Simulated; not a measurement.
# B3Ru2: from a guess to a relaxed structure, part 2 of 3

The task: take a trial cell of B3Ru2 to zero force and stress.

DFT PBE, scalar-relativistic, plane waves, PAW. Earlier steps stand in the parts before.

## 4. Spin check on a coarse mesh

Contents of input.yaml:

```yaml
crystal:
  lattice:
    - [2.8349634993, 0.0, 0.0]
    - [0.0, 2.8349634993, 0.0]
    - [0.0, 0.0, 6.2565725592]
  atoms:
    - { symbol: B, position: [0.0, 0.0, 0.0] }
    - { symbol: B, position: [0.5, 0.0, 0.5991207647] }
    - { symbol: B, position: [0.0, 0.5, 0.4008792353] }
    - { symbol: Ru, position: [0.5, 0.0, 0.2490855075], spin: 1.0 }
    - { symbol: Ru, position: [0.0, 0.5, 0.7509144925], spin: 1.0 }
basis:
  ecutwfc: 420
kpoints:
  mp_grid: { grid: [6, 6, 4] }
hamiltonian:
  xc: pbe
scf:
  occupations: { method: gaussian, width: 0.1 }
  lower_state_search: "off"
output:
  forces: true
  stress: true
  eigenvalues: true
  populations: true
magnetization:
  spin_polarized: true
```

Launch:

```console
dft run input.yaml --threads 1 --pin off --max-ram 2560MiB --backend cpu --events-out ev --progress --plain --runs-dir out
```

Standard output, cut to the lines that bear on the results:

```text
[...]
SCF converged after 15 iterations
Magnetization: 0.0000 μB (20.5000 up, 20.5000 down)
Absolute magnetization: 0.0000 μB (∫|ρ↑−ρ↓|, with the PAW one-centre terms)
Spin contamination: 0.0000 ħ² per cell (⟨S²⟩ above its minimum at these occupations)
[...]
        0.000000       0.036024       0.000000
       -0.000000       0.000000       0.006664
  P = ⅓ Tr σ = 0.0262 GPa (0.262 kbar)
--- Band table (eV; the first three rows and the last of 60) ---
[... band rows left out ...]
[...]
--- Löwdin populations: 5 sites ---
  site symbol       q [e]    m [muB]
     0      B      3.3086     0.0000
     1      B      3.2521     0.0000
     2      B      3.2521     0.0000
     3     Ru     15.5441    -0.0000
     4     Ru     15.5441    -0.0000
  spilling = 0.002416 (of n_electrons = 41.000000)
```

Wall time 24 s (1 thread of Intel Xeon at 2.50GHz (Skylake/Cascade Lake), shared host); peak memory 0.39 GiB.

By site:

| atom | Löwdin electrons |
| --- | --- |
| B1 | 3.31 |
| B2 | 3.25 |
| B3 | 3.25 |
| Ru4 | 15.54 |
| Ru5 | 15.54 |

The same cell is solved with trial moments on Ru. The largest site moment that stays is 0.00 μB and the cell's total 0.00 μB. The workflow keeps spin only above 0.25 μB on a site, so the next run goes without spin.

[end of part 2 of 3]
